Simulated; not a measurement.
# NaSe (Fm-3m): phonon calculation by linear response, by script

A script is to give a phonon calculation by linear response; the system is NaSe (Fm-3m).

Computed with an electronic-structure code, driven from Python. Level of theory: DFT PBEsol, plane waves, PAW.

## Step 1: The structure

Symmetry: Fm-3m, No. 225, cubic system. The conventional cell has a = 5.987 Å, b = 5.987 Å, c = 5.987 Å, α = 90.00°, β = 90.00°, γ = 90.00°. Around Na (site symmetry m-3m) lie 6 Se at 2.99 Å. Se (site symmetry m-3m) is surrounded by 6 Na at 2.99 Å.

The script holds or builds the structure itself.

## Step 2: The script

Contents of nase.py:

```python
"""DFPT phonons of NaSe."""

from pathlib import Path
import warnings

import dft as az
import numpy as np

warnings.simplefilter("ignore", az.DeckWarning)

vectors = np.array([
    [0.0, 2.993261, 2.993261],
    [2.993261, 0.0, 2.993261],
    [2.993261, 2.993261, 0.0],
])
cell = (
    az.Lattice.of(vectors)
    .atom("Na", [0.0, 0.0, 0.0])
    .atom("Se", [0.5, 0.5, 0.5])
)

base = (
    cell.calculation()
    .functional("pbesol")
    .pseudopotentials("paw")
    .occupations("cold", width=0.15)
    .kpoints(10, 10, 10)
    .phonons("dfpt")
)
res = base.run(runs_dir="runs")
ph = res.phonons

print("Gamma modes (1/cm):", " ".join(f"{w:.1f}" for w in ph.gamma_omega_inv_cm))
print("in meV:", " ".join(f"{w * 0.1239842:.2f}" for w in ph.gamma_omega_inv_cm))
```

## Step 3: Launch

The run is started by

```console
python nase.py
```

The program printed:

```text
Gamma modes (1/cm): 0.0 0.0 0.0 154.3 154.3 154.3
in meV: 0.00 0.00 0.00 19.13 19.13 19.13
```

It took 13 s on 1 thread of Intel Xeon 6975P-C (Granite Rapids), shared host; peak memory 0.67 GiB.

Lines on the test bed's own set-up are left out of the output.

## Step 4: Size and end state of the run

The report of the run holds:

| item | value |
| --- | --- |
| SCF cycles in all | 10 |
| k-points solved | 102 |
| plane waves | 1067 |
| bands | 17 |
| valence electrons | 25 |
| free energy (eV) | -6900.76396 |
| Fermi level (eV) | 3.055 |

## Step 5: The modes

Frequencies in cm⁻¹ (negative: imaginary):

| q | frequencies |
| --- | --- |
| 0.000 0.000 0.000 | 0 0 0 154 154 154 |

## Step 6: Outcome

| quantity | value |
| --- | --- |
| free energy | -6900.7640 eV (-3450.3820 eV/atom) |
| gap on the mesh | none |
| highest frequency | 154 cm⁻¹ |
| imaginary modes at these points | none |

No mode at these points is imaginary. Only Γ is listed, so instabilities elsewhere in the zone are not shown. The highest lies at 154 cm⁻¹ (4.6 THz). Filled and empty levels meet on the mesh: no gap at this level. Reading the output:
- The cell isn't relaxed first, so the values belong to this volume.
- The structure comes from a database of computed cells and needn't be a stable or known phase.
- The structure is taken as given; imaginary modes can come from an unrelaxed or unstable start. Phonons of metals also depend on mesh and smearing.
